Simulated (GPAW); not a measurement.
# BaNd (P-6m2) in GPAW: reference runs

Reference runs on BaNd: the cell as given and a disturbed copy.

All numbers are computed with GPAW 26.7.0; they aren't measurements. Logs are shortened: lines on timing, memory, paths and dates and some standing lists are left out, and cuts for length are marked. The log counts tension as positive stress, the text compression.

### Step 1. Starting point

Symmetry: P-6m2, No. 187, hexagonal system. The conventional cell has a = 3.963 Å, b = 3.963 Å, c = 6.584 Å, α = 90.00°, β = 90.00°, γ = 120.00°. Around Nd (site symmetry -6m2) lie 6 Nd at 3.96 Å and 6 Ba at 4.01 Å. Around Ba (site symmetry -6m2) lie 6 Ba at 3.96 Å and 6 Nd at 4.01 Å.

The cell comes from a database or a generator and needn't be the stable form of this composition.

### Step 2. Single point, PBE, collinear spin, ferromagnetic start (atoms moved at random, drawn with an rms of 0.05 Å)

The input, run.py:

```python
from ase.dft.bandgap import bandgap
from ase.io import read, write
from ase.units import GPa
from gpaw import GPAW, PW

atoms = read('POSCAR')
atoms.set_initial_magnetic_moments([3.0, 0.0])

calc = GPAW(mode=PW(800),
            xc='PBE',
            kpts={'size': (8, 8, 4), 'gamma': True},
            occupations={'name': 'fermi-dirac', 'width': 0.05},
            nbands=25,
            convergence={'density': 1e-05, 'energy': 1e-05},
            maxiter=150,
            txt='gpaw.txt')
atoms.calc = calc
energy = atoms.get_potential_energy()
forces = atoms.get_forces()
stress = atoms.get_stress()
calc.write('gs.gpw')
write('result.traj', atoms)
print(f'Energy: {energy:.6f} eV')
print('Forces (eV/A):')
print(forces.round(4))
print('Stress (GPa):', (stress / GPa).round(3))
print('Moments:', calc.get_magnetic_moments().round(3))
print('Fermi level:', round(calc.get_fermi_level(), 4), 'eV')
print(f'Gap: {bandgap(calc)[0]:.4f} eV, direct: {bandgap(calc, direct=True)[0]:.4f} eV')
```

The input, POSCAR:

```
BaNd
1.0
    3.9633179383      0.0000000000      0.0000000000
   -1.9816589691      3.4323340178      0.0000000000
    0.0000000000      0.0000000000      6.5839230000
Nd Ba
1 1
Direct
    0.6563090000      0.3345090000      0.0044770000
   -0.0024050000     -0.0014900000      0.5042720000
```

Potentials or basis: GPAW PAW data sets (gpaw-data 1.2.1), pw.

Launch:

```
OMP_NUM_THREADS=1 python run.py
```

gpaw.txt:

```text
__  _  _
 | _ |_)|_||  |
 |__||  | ||/\| - 26.7.0

Input parameters:
  mode=PW(ecut=800.0),
  convergence={'density': 1e-05, 'energy': 1e-05},
  kpts=MonkhorstPack(size=(8, 8, 4), gamma=True),
  maxiter=150,
  nbands=25,
  occupations=Occupations(name='fermi-dirac', width=0.05),
  xc=XC(name='PBE')

Diagonalizing LCAO Hamiltonian
Converting LCAO to pw mode

       Ba

             Nd

Atoms  # Å, Bohr magnetons
|   | symbol |         x |         y |        z |    initial magnetic moments |
|---|--------|-----------|-----------|----------|-----------------------------|
| 0 |     Nd |  1.938278 |  1.148147 | 0.029476 | ( 0.0000,  0.0000,  3.0000) |
| 1 |     Ba | -0.006579 | -0.005114 | 3.320088 | ( 0.0000,  0.0000,  0.0000) |

Unit cell  # Å
| periodic |         x |        y |        z |  lengths |     angles |
|----------|-----------|----------|----------|----------|------------|
|      yes |  3.963318 | 0.000000 | 0.000000 | 3.963318 |  90.000000 |
|      yes | -1.981659 | 3.432334 | 0.000000 | 3.963318 |  90.000000 |
|      yes |  0.000000 | 0.000000 | 6.583923 | 6.583923 | 120.000000 |

Number of symmetries: 1
Symmetry operations  # r_c * U_cc + t_c -> r_c
|   | kind |            matrix            |
|---|------|------------------------------|
| 0 |  E   |  1, 0, 0,  0, 1, 0,  0, 0, 1 |

BZ-sampling:
  Number of BZ points: 256
  Number of IBZ points: 132

  Monkhorst-Pack size: [8, 8, 4]
  Monkhorst-Pack shift: [0.0625, 0.0625, 0.125]

K-points  # in reciprocal-cell coordinates
|     |                                coordinates |     weight |
|-----|--------------------------------------------|------------|
|   0 | (  0.00000000,   0.00000000,   0.00000000) | 0.00390625 |
|   1 | (  0.00000000,   0.00000000,   0.25000000) | 0.00781250 |
|   2 | (  0.00000000,   0.00000000,   0.50000000) | 0.00390625 |
|   3 | (  0.00000000,   0.12500000,  -0.25000000) | 0.00781250 |
|   4 | (  0.00000000,   0.12500000,   0.00000000) | 0.00781250 |
|   5 | (  0.00000000,   0.12500000,   0.25000000) | 0.00781250 |
|   6 | (  0.00000000,   0.12500000,   0.50000000) | 0.00781250 |
|   7 | (  0.00000000,   0.25000000,  -0.25000000) | 0.00781250 |
|   8 | (  0.00000000,   0.25000000,   0.00000000) | 0.00781250 |
|   9 | (  0.00000000,   0.25000000,   0.25000000) | 0.00781250 |
| ... |                                            |            |
| 131 | (  0.50000000,   0.50000000,   0.50000000) | 0.00390625 |

Plane wave coefficients: 4640
Cutoff: 800.0 eV

Spin-components: 2 (collinear spins)
Bands:           25
Projectors:      14
Spin-degeneracy: 1
Datatype:        complex128

Parallelization:
  kpt:    1
  domain: 1
  band:   1

Density:
  Valence electrons: 24.0
  Components: 2
  Grid points: [27 27 45]
  Charge: 0.0  # |e|

Potential:
  Grid points: [27 27 45]

species:
  Nd:
    name:    Neodymium
    Z:       60.0
    valence: 14
    core:    46
    charge:  0.0  # [|e|]
    compensation charges:
      type: gauss
      rc: 0.35  # [Å]
      lmax: 2
    cutoffs:
      filter: 1.17  # [Å]
      core: 2.04  # [Å]
    projectors
    | kind |    occ | energy [eV] | rcut [Å] |
    |------|--------|-------------|----------|
    |   5s |  2.000 |     -40.464 |    1.164 |
    |   6s |  2.000 |      -3.502 |    1.164 |
    |   5p |  6.000 |     -22.090 |    1.164 |
    |   6p |  0.000 |      -1.232 |    1.164 |
    |   5d |  0.000 |      -1.918 |    1.164 |
    |   4f |  4.000 |      -1.747 |    1.164 |
    |    d |        |      25.294 |    1.164 |
    |    f |        |      25.464 |    1.164 |

    Using partial waves for Nd as LCAO basis

  Ba:
    name:    Barium
    Z:       56.0
    valence: 10
    core:    46
    charge:  0.0  # [|e|]
    compensation charges:
      type: gauss
      rc: 0.37  # [Å]
      lmax: 2
    cutoffs:
      filter: 2.06  # [Å]
      core: 2.33  # [Å]
    projectors
    | kind |    occ | energy [eV] | rcut [Å] |
    |------|--------|-------------|----------|
    |   5s |  2.000 |     -33.644 |    1.164 |
    |   6s |  2.000 |      -3.229 |    1.164 |
    |   5p |  6.000 |     -18.744 |    1.164 |
    |    p |        |       0.000 |    1.164 |
    |    d |        |       0.000 |    1.164 |
    |    d |        |      27.211 |    1.164 |

    Using partial waves for Ba as LCAO basis

Reference energy: -483158.737037  # eV

eigensolver:
  PPCG
  Converge bands: occupied
  niter=2

density mixing:
  MSR1-Mixer
  Pratt-step length: 0.05
  Maximum mixing coefficient: 0.75
  Old densities: 10
  SVD Regularization: 0.005
  Good broyden scale: 1.0
  Trust region scale: 1.0
  Backstep threshold: 4.0
  History deletion threshold: 6.0
  Fourier metric: weight=20.0, sigma=0.015

occupation numbers:
  Fermi-Dirac:
    width: 0.0500  # eV

poisson solver:
  ecut: 6400.0  # eV

xc functional:
  name: PBE with 2 nearest neighbor stencil

convergence criteria:
- Maximum integral of absolute [dens]ity change: 1e-05 electrons / valence electron
- Maximum [total energy] change in last 3 cyles: 1e-05 eV / valence electron
- Maximum integral of absolute [eigenst]ate change: 4e-08 eV^2 / valence electron
maximum number of iterations: 150

SCF iterations
|iter     | |      energy | eigst |  dens |  magmom |
|---------|-|-------------|-------|-------|---------|
|iter:   1| |  -20.247977 | +0.49 |       |  +3.0120|
|iter:   2| |   -9.183670 | -0.90 | -0.38 |  +2.8714|
|iter:   3| |  -37.343277 | +0.49 | -0.49 |  +2.4951|
|iter:   4| |  -13.393759 | -0.43 | -0.24 |  +2.6698|
|iter:   5| |   -6.760952 | -0.62 | -0.33 |  +2.8577|
|iter:   6| |   -7.545476 | -1.69 | -1.17 |  +2.8934|
|iter:   7| |   -7.314330 | -3.39 | -0.56 |  +2.8720|
|iter:   8| |   -7.820079 | -2.78 | -0.61 |  +2.8928|
|iter:   9| |   -8.115985 | -1.14 | -0.52 |  +3.0450|
|iter:  10| |   -8.636544 | -0.81 | -0.56 |  +2.9639|
|iter:  11| |   -8.495594 | -0.88 | -0.43 |  +3.1056|
|iter:  12| |   -6.851157 | -1.30 | -0.51 |  +3.3938|
|iter:  13| |   -6.811988 | -2.57 | -1.06 |  +3.7156|
|iter:  14| |   -6.816798 | -3.37 | -1.66 |  +3.8789|
|iter:  15| |   -6.821102 | -3.70 | -1.83 |  +3.9615|
|iter:  16| |   -6.823775 | -3.90 | -1.85 |  +4.0386|
|iter:  17| |   -6.825315 | -4.41 | -2.11 |  +4.0651|
|iter:  18| |   -6.828274 | -4.28 | -2.34 |  +4.1102|
|iter:  19| |   -6.827566 | -5.39 | -2.16 |  +4.1079|
|iter:  20| |   -6.828975 | -4.32 | -2.52 |  +4.1525|
|iter:  21| |   -6.829537 | -4.42 | -2.72 |  +4.1754|
|iter:  22| |   -6.829687 | -4.55 | -3.06 |  +4.1823|
|iter:  23| |   -6.829717c| -5.84 | -3.40 |  +4.1815|
|iter:  24| |   -6.829719c| -7.31 | -3.35 |  +4.1814|
|iter:  25| |   -6.829743c| -6.72 | -3.58 |  +4.1797|
|iter:  26| |   -6.829771c| -5.95 | -3.74 |  +4.1767|
|iter:  27| |   -6.829779c| -7.08 | -3.87 |  +4.1759|
|iter:  28| |   -6.829788c| -7.38 | -3.93 |  +4.1753|
|iter:  29| |   -6.829794c| -7.94c| -3.95 |  +4.1752|
|iter:  30| |   -6.829796c| -7.78c| -4.17 |  +4.1750|
|iter:  31| |   -6.829794c| -8.07c| -4.25 |  +4.1750|
|iter:  32| |   -6.829797c| -7.73c| -4.38 |  +4.1751|
|iter:  33| |   -6.829798c| -7.38 | -4.45 |  +4.1752|
|iter:  34| |   -6.829797c| -7.56c| -4.31 |  +4.1751|
|iter:  35| |   -6.829798c| -7.48c| -4.74 |  +4.1750|
|iter:  36| |   -6.829798c| -7.93c| -4.94 |  +4.1750|
|iter:  37| |   -6.829798c| -8.21c| -4.94 |  +4.1749|
|iter:  38| |   -6.829798c| -8.72c| -5.11c|  +4.1749|

Converged in 38 steps
Energy contributions relative to reference atoms: (reference = -483158.737037)

Energy contributions:
  Kinetic:         -25.701535
  Coulomb:          25.013396
  Zero:              1.102846
  External:          0.000000
  Xc:               -7.153425
  Entropy:          -0.182160
  Spinorbit:         0.000000
  ----------------------------
  Free energy:      -6.920878
  Extrapolated:     -6.829798

dipole moment: (14.940751, 18.797636, -38.460770)  # |e|*Ang

Total magnetic moment: (0.000000, 0.000000, 4.174941)

Local magnetic moments
|        x |        y |        z |
|----------|----------|----------|
| 0.000000 | 0.000000 | 3.449819 |  # Nd   0
| 0.000000 | 0.000000 | 0.005894 |  # Ba   1

Fermi level: 7.215
Eigenvalues  # (at kpt = [0.000, 0.000, 0.000])
| band index |      eig [eV] | occ [0-1] |      eig [eV] | occ [0-1] |
|------------|---------------|-----------|---------------|-----------|
|          0 |       -30.351 |     1.000 |       -28.610 |     1.000 |
|        ... |               |           |               |           |
|          4 |       -11.351 |     1.000 |        -9.961 |     1.000 |
|          5 |        -6.314 |     1.000 |        -6.265 |     1.000 |
|          6 |        -5.808 |     1.000 |        -5.812 |     1.000 |
|          7 |        -5.806 |     1.000 |        -5.810 |     1.000 |
|          8 |         3.774 |     1.000 |         4.276 |     1.000 |
|          9 |         5.904 |     1.000 |         6.262 |     1.000 |
[... 8 lines left out ...]
|         18 |         8.795 |     0.000 |         9.677 |     0.000 |
|         19 |         8.862 |     0.000 |         9.682 |     0.000 |
|        ... |               |           |               |           |
|         24 |        10.155 |     0.000 |        10.746 |     0.000 |

No gap
No difference between direct/indirect transitions

Forces  # eV/Ang
|        x |        y |        z |
|----------|----------|----------|
|  0.01483 | -0.00367 | -0.00253 |  # Nd   0
| -0.01483 |  0.00367 |  0.00248 |  # Ba   1

Stress tensor  # eV/Ang^3
|         x |         y |         z |
|-----------|-----------|-----------|
| -0.003153 | -0.000417 |  0.000001 |
| -0.000417 | -0.003367 |  0.000000 |
|  0.000001 |  0.000000 | -0.006969 |

# Writing to gs.gpw (mode='')
```

Wall time 27 min (1 thread of Arm Neoverse V2, shared host); peak memory 0.91 GiB.

Results:

| Quantity | Value |
| --- | --- |
| Free energy | -6.9209 eV |
| Pressure | 0.7 GPa |
| Largest force | 0.015 eV/Å |
| Band gap on the k mesh | none (metal or under the smearing width) |
| Net moment | 4.17 μB per cell |
| Site moments | Nd +3.45; Ba +0.01 μB |

Forces on the atoms (eV/Å):
```
Nd   0.015 -0.004 -0.003
Ba  -0.015  0.004  0.002
```

Levels at points of the mesh, in eV from the Fermi level:
Spin up:
| k point | band 10 | band 11 | band 12 | band 13 | band 14 | band 15 | band 16 | band 17 | band 18 | band 19 |
| --- | --- | --- | --- | --- | --- | --- | --- | --- | --- | --- |
| (0.00, 0.00, 0.00) | -1.31 | -0.17 | -0.08 | -0.01 | -0.01 | 0.04 | 0.04 | 0.15 | 1.57 | 1.58 |
| (0.00, 0.00, 0.50) | -1.67 | -0.18 | -0.17 | 0.00 | 0.00 | 0.05 | 0.05 | 0.15 | 0.84 | 1.19 |
| (0.00, 0.50, 0.00) | -0.78 | -0.66 | -0.06 | -0.05 | -0.05 | 0.04 | 0.05 | 0.07 | 0.08 | 0.84 |
| (0.00, 0.50, 0.50) | -1.06 | -0.20 | -0.10 | -0.05 | -0.05 | 0.02 | 0.04 | 0.08 | 0.09 | 0.46 |
| (0.50, 0.00, 0.00) | -0.78 | -0.64 | -0.06 | -0.05 | -0.05 | 0.04 | 0.05 | 0.07 | 0.08 | 0.84 |
| (0.50, 0.00, 0.50) | -1.07 | -0.20 | -0.10 | -0.05 | -0.05 | 0.02 | 0.04 | 0.08 | 0.09 | 0.46 |
| (0.50, 0.50, 0.00) | -0.80 | -0.71 | -0.06 | -0.05 | -0.05 | 0.03 | 0.05 | 0.07 | 0.08 | 0.86 |
| (0.50, 0.50, 0.50) | -1.04 | -0.21 | -0.12 | -0.05 | -0.05 | 0.02 | 0.04 | 0.08 | 0.09 | 0.45 |
Spin down:
| k point | band 8 | band 9 | band 10 | band 11 | band 12 | band 13 |
| --- | --- | --- | --- | --- | --- | --- |
| (0.00, 0.00, 0.00) | -13.03 | -2.94 | -0.95 | 1.84 | 1.92 | 2.09 |
| (0.00, 0.00, 0.50) | -13.03 | -1.77 | -1.64 | 1.19 | 1.36 | 2.10 |
| (0.00, 0.50, 0.00) | -13.26 | -0.72 | -0.41 | -0.34 | 1.29 | 1.77 |
| (0.00, 0.50, 0.50) | -13.27 | -1.01 | -0.83 | 0.51 | 0.64 | 2.01 |
| (0.50, 0.00, 0.00) | -13.26 | -0.72 | -0.40 | -0.32 | 1.29 | 1.74 |
| (0.50, 0.00, 0.50) | -13.26 | -1.01 | -0.83 | 0.51 | 0.65 | 2.01 |
| (0.50, 0.50, 0.00) | -13.26 | -0.74 | -0.42 | -0.39 | 1.31 | 1.85 |
| (0.50, 0.50, 0.50) | -13.27 | -0.99 | -0.81 | 0.51 | 0.63 | 2.00 |

Caveat: one-centre terms of the f shell are cut off; the magnetic or orbital state may not be the lowest; spin-orbit coupling is left out, which moves the levels of the heavy elements; without U or exact exchange the f levels are misplaced, which can close gaps and shift moments and volumes.

### Step 3. Single point, PBE, collinear spin, ferromagnetic start

Changes to run.py since step 2:

```diff
@@ -1,7 +1,15 @@
+from ase import Atoms
 from ase.dft.bandgap import bandgap
-from ase.io import read, write
-from ase.units import GPa
+from ase.io import write
+from ase.units import Bohr, GPa
 from gpaw import GPAW, PW
+from gpaw.elf import elf_from_dft_calculation
 
-atoms = read('POSCAR')
+atoms = Atoms(['Nd', 'Ba'],
+              cell=[[3.9633179383, 0.0, 0.0],
+                    [-1.9816589691, 3.4323340178, 0.0],
+                    [0.0, 0.0, 6.583923]],
+              scaled_positions=[[0.6666666667, 0.3333333333, 0.0],
+                                [0.0, 0.0, 0.5]],
+              pbc=True)
 atoms.set_initial_magnetic_moments([3.0, 0.0])
@@ -29 +37,7 @@
 print(f'Gap: {bandgap(calc)[0]:.4f} eV, direct: {bandgap(calc, direct=True)[0]:.4f} eV')
+
+# fields on the real-space grid
+write('density.cube', atoms, data=calc.get_pseudo_density() * Bohr**3)
+write('potential.cube', atoms, data=calc.get_electrostatic_potential())
+write('spin.cube', atoms, data=(calc.get_pseudo_density(spin=0) - calc.get_pseudo_density(spin=1)) * Bohr**3)
+write('elf.cube', atoms, data=elf_from_dft_calculation(calc).data)
```

Potentials or basis: GPAW PAW data sets (gpaw-data 1.2.1), pw.

Launch:

```
OMP_NUM_THREADS=1 python run.py
```

gpaw.txt:

```text
__  _  _
 | _ |_)|_||  |
 |__||  | ||/\| - 26.7.0

Input parameters:
  mode=PW(ecut=800.0),
  convergence={'density': 1e-05, 'energy': 1e-05},
  kpts=MonkhorstPack(size=(8, 8, 4), gamma=True),
  maxiter=150,
  nbands=25,
  occupations=Occupations(name='fermi-dirac', width=0.05),
  xc=XC(name='PBE')

Diagonalizing LCAO Hamiltonian
Converting LCAO to pw mode

       Ba

             Nd

Atoms  # Å, Bohr magnetons
|   | symbol |        x |        y |        z |    initial magnetic moments |
|---|--------|----------|----------|----------|-----------------------------|
| 0 |     Nd | 1.981659 | 1.144111 | 0.000000 | ( 0.0000,  0.0000,  3.0000) |
| 1 |     Ba | 0.000000 | 0.000000 | 3.291962 | ( 0.0000,  0.0000,  0.0000) |

Unit cell  # Å
| periodic |         x |        y |        z |  lengths |     angles |
|----------|-----------|----------|----------|----------|------------|
|      yes |  3.963318 | 0.000000 | 0.000000 | 3.963318 |  90.000000 |
|      yes | -1.981659 | 3.432334 | 0.000000 | 3.963318 |  90.000000 |
|      yes |  0.000000 | 0.000000 | 6.583923 | 6.583923 | 120.000000 |

Number of symmetries: 12
Symmetry operations  # r_c * U_cc + t_c -> r_c
|    | kind |            matrix            |
|----|------|------------------------------|
|  0 |  σ   |  1, 1, 0,  0,-1, 0,  0, 0, 1 |
|  1 |  C2  |  1, 1, 0,  0,-1, 0,  0, 0,-1 |
|  2 |  E   |  1, 0, 0,  0, 1, 0,  0, 0, 1 |
|  3 |  σ   |  1, 0, 0,  0, 1, 0,  0, 0,-1 |
|  4 |  C3  |  0, 1, 0, -1,-1, 0,  0, 0, 1 |
|  5 |  S3  |  0, 1, 0, -1,-1, 0,  0, 0,-1 |
|  6 |  σ   |  0,-1, 0, -1, 0, 0,  0, 0, 1 |
|  7 |  C2  |  0,-1, 0, -1, 0, 0,  0, 0,-1 |
|  8 |  σ   | -1, 0, 0,  1, 1, 0,  0, 0, 1 |
[... 167 lines left out ...]
|iter:  27| |   -6.830115c| -7.81c| -5.08c|  +4.1740|

Converged in 27 steps
Energy contributions relative to reference atoms: (reference = -483158.737037)

Energy contributions:
  Kinetic:         -25.703474
  Coulomb:          25.014262
  Zero:              1.102922
  External:          0.000000
  Xc:               -7.152769
  Entropy:          -0.182111
  Spinorbit:         0.000000
  ----------------------------
  Free energy:      -6.921171
  Extrapolated:     -6.830115

dipole moment: (-8.727414, -22.705277, -39.970927)  # |e|*Ang

Total magnetic moment: (0.000000, 0.000000, 4.174035)

Local magnetic moments
|        x |        y |        z |
|----------|----------|----------|
| 0.000000 | 0.000000 | 3.449695 |  # Nd   0
| 0.000000 | 0.000000 | 0.005853 |  # Ba   1

Fermi level: 7.215
Eigenvalues  # (at kpt = [0.000, 0.000, 0.000])
| band index |      eig [eV] | occ [0-1] |      eig [eV] | occ [0-1] |
|------------|---------------|-----------|---------------|-----------|
|          0 |       -30.351 |     1.000 |       -28.610 |     1.000 |
|        ... |               |           |               |           |
|          4 |       -11.352 |     1.000 |        -9.961 |     1.000 |
|          5 |        -6.314 |     1.000 |        -6.265 |     1.000 |
|          6 |        -5.807 |     1.000 |        -5.811 |     1.000 |
|          7 |        -5.807 |     1.000 |        -5.811 |     1.000 |
|          8 |         3.774 |     1.000 |         4.275 |     1.000 |
|          9 |         5.904 |     1.000 |         6.262 |     1.000 |
[... 8 lines left out ...]
|         18 |         8.794 |     0.000 |         9.678 |     0.000 |
|         19 |         8.863 |     0.000 |         9.678 |     0.000 |
|        ... |               |           |               |           |
|         24 |        10.120 |     0.000 |        10.704 |     0.000 |

No gap
No difference between direct/indirect transitions

Forces  # eV/Ang
|       x |       y |       z |
|---------|---------|---------|
| 0.00000 | 0.00000 | 0.00000 |  # Nd   0
| 0.00000 | 0.00000 | 0.00000 |  # Ba   1

Stress tensor  # eV/Ang^3
|         x |         y |         z |
|-----------|-----------|-----------|
| -0.003262 |  0.000000 |  0.000000 |
|  0.000000 | -0.003262 |  0.000000 |
|  0.000000 |  0.000000 | -0.006969 |

# Writing to gs.gpw (mode='')
```

stdout:

```text
Energy: -6.830115 eV
Forces (eV/A):
[[0. 0. 0.]
 [0. 0. 0.]]
Stress (GPa): [-0.523 -0.523 -1.116  0.     0.     0.   ]
Moments: [3.45  0.006]
Fermi level: 7.2153 eV
Gap: 0.0000 eV, direct: 0.0000 eV
```

Run time: 6 min. Hardware: 1 thread of Arm Neoverse V1, shared host; peak memory 0.37 GiB.

What came out:

```yaml
Free_energy: -6.9212 eV
Pressure: 0.7 GPa
Band_gap_on_the_k_mesh: none (metal or under the smearing width)
Net_moment: 4.17 μB per cell
Site_moments: Nd +3.45; Ba +0.01 μB
```

Levels at points of the mesh, in eV from the Fermi level:
Spin up:
| k point | band 12 | band 13 | band 14 | band 15 | band 16 | band 17 |
| --- | --- | --- | --- | --- | --- | --- |
| (0.00, 0.00, 0.00) | -0.08 | -0.01 | -0.01 | 0.04 | 0.04 | 0.15 |
| (0.00, 0.00, 0.50) | -0.17 | 0.00 | 0.00 | 0.05 | 0.05 | 0.15 |
| (0.50, 0.50, 0.00) | -0.06 | -0.05 | -0.05 | 0.04 | 0.05 | 0.07 |
| (0.50, 0.50, 0.50) | -0.11 | -0.05 | -0.05 | 0.02 | 0.04 | 0.08 |
Spin down:
```csv
k point,band 7,band 8,band 9,band 10,band 11,band 12,band 13,band 14
"(0.00, 0.00, 0.00)",-13.03,-13.03,-2.94,-0.95,1.84,1.92,2.10,2.10
"(0.00, 0.00, 0.50)",-13.03,-13.03,-1.77,-1.64,1.19,1.36,2.11,2.11
"(0.50, 0.50, 0.00)",-13.36,-13.26,-0.73,-0.41,-0.35,1.30,1.78,2.07
"(0.50, 0.50, 0.50)",-13.34,-13.27,-1.00,-0.82,0.51,0.64,2.01,2.16
```

Caveat: one-centre terms of the f shell are cut off; the magnetic or orbital state may not be the lowest; spin-orbit coupling is left out, which moves the levels of the heavy elements; without U or exact exchange the f levels are misplaced, which can close gaps and shift moments and volumes.
